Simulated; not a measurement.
**Molecular dynamics of YAl$_{4}$Ni**

The input (input.yaml):

```yaml
crystal:
  lattice:
    - [2.089458, -7.925581, 0.0]
    - [2.089458, 7.925581, 0.0]
    - [0.0, 0.0, 6.773949]
  atoms:
    - { symbol: "Y", position: [0.6174661, 0.3825339, 0.25] }
    - { symbol: "Y", position: [0.3825339, 0.6174661, 0.75] }
    - { symbol: Al, position: [0.1894643, 0.8105357, 0.9467216] }
    - { symbol: Al, position: [0.8105357, 0.1894643, 0.0532784] }
    - { symbol: Al, position: [0.8105357, 0.1894643, 0.4467216] }
    - { symbol: Al, position: [0.1894643, 0.8105357, 0.5532784] }
    - { symbol: Al, position: [0.0, 0.0, 0.5] }
    - { symbol: Al, position: [0.0, 0.0, 0.0] }
    - { symbol: Al, position: [0.5770966, 0.4229034, 0.75] }
    - { symbol: Al, position: [0.4229034, 0.5770966, 0.25] }
    - { symbol: Ni, position: [0.7262593, 0.2737407, 0.75] }
    - { symbol: Ni, position: [0.2737407, 0.7262593, 0.25] }
basis:
  ecutwfc: 420.0
kpoints:
  mp_grid: { grid: [3, 3, 2] }
hamiltonian:
  xc: pbe
  dispersion: d3bj
scf:
  occupations: { method: fermi_dirac, width: 0.36 }
  lower_state_search: "off"
md:
  timestep: 1.5
  n_steps: 60
  ensemble: nvt_langevin
  temperature: 4200.0
  initial_velocities: maxwell_boltzmann
  seed: 742348
  friction: 0.02
```

Run as:

```bash
$ dft run input.yaml --threads 1 --pin off --max-ram 3072MiB --backend cpu --events-out ev --progress --plain --runs-dir out
```

It starts from an unrelaxed structure (largest force component 0.07 eV/Å).

Output, in part (step lines):

```
md step     0: t =     0.00 fs  T =  3850.0 K  F+E_penalty+E_count = -23687.97330380 eV  E_kin = 5.971812 eV  (9 SCF iters)
[... lines left out ...]
```

The steps, from the saved trajectory:

```csv
time (fs),T (K),potential energy less start (eV)
0.0,3850,0.000
3.0,4418,0.087
6.0,4270,0.344
9.0,4903,0.780
12.0,4423,1.423
15.0,4235,2.191
18.0,4115,3.001
21.0,3948,3.687
24.0,4088,4.261
27.0,4488,4.712
30.0,4681,4.818
33.0,5147,4.896
36.0,4756,4.918
39.0,4725,5.020
42.0,4195,5.229
45.0,4667,5.378
48.0,3570,5.587
51.0,3912,5.885
54.0,3709,6.286
57.0,2606,6.758
60.0,2952,7.071
63.0,2474,7.184
66.0,2215,7.050
69.0,2452,6.784
72.0,2686,6.607
75.0,2652,6.495
78.0,2574,6.557
81.0,2368,6.626
84.0,3299,6.694
87.0,2735,6.837
90.0,2206,7.016
```

All steps were run. The mean temperature of the second half is 30 % below the set value. A run of 0.09 ps of so small a system gives no equilibrium averages. Spin polarisation was left off. Limits of this set-up: coarse k mesh, magnetic elements without spin.

Mean squared displacements from the first frame to the last, about the centre of mass: Y 0.45 Å², Al 0.44 Å², Ni 0.56 Å².

Last frame:

```xyz
12
Lattice="2.0895 -7.9256 0.0000 2.0895 7.9256 0.0000 0.0000 0.0000 6.7739" Properties=species:S:1:pos:R:3
Y 1.315 -1.398 2.453
Y 1.959 2.331 5.219
Al 0.910 4.997 7.024
Al 2.366 -5.440 0.575
Al 1.892 -4.895 2.918
Al 1.924 4.856 3.943
Al -0.189 0.452 3.215
Al 0.180 -0.396 0.322
Al 2.799 -0.968 5.193
Al 1.949 1.374 1.706
Ni 1.751 -3.237 5.040
Ni 2.579 3.323 1.227
```

Time of the run: 8.5 min on 1 thread of Arm Neoverse V2, with other jobs on the host, peak memory 0.57 GiB.
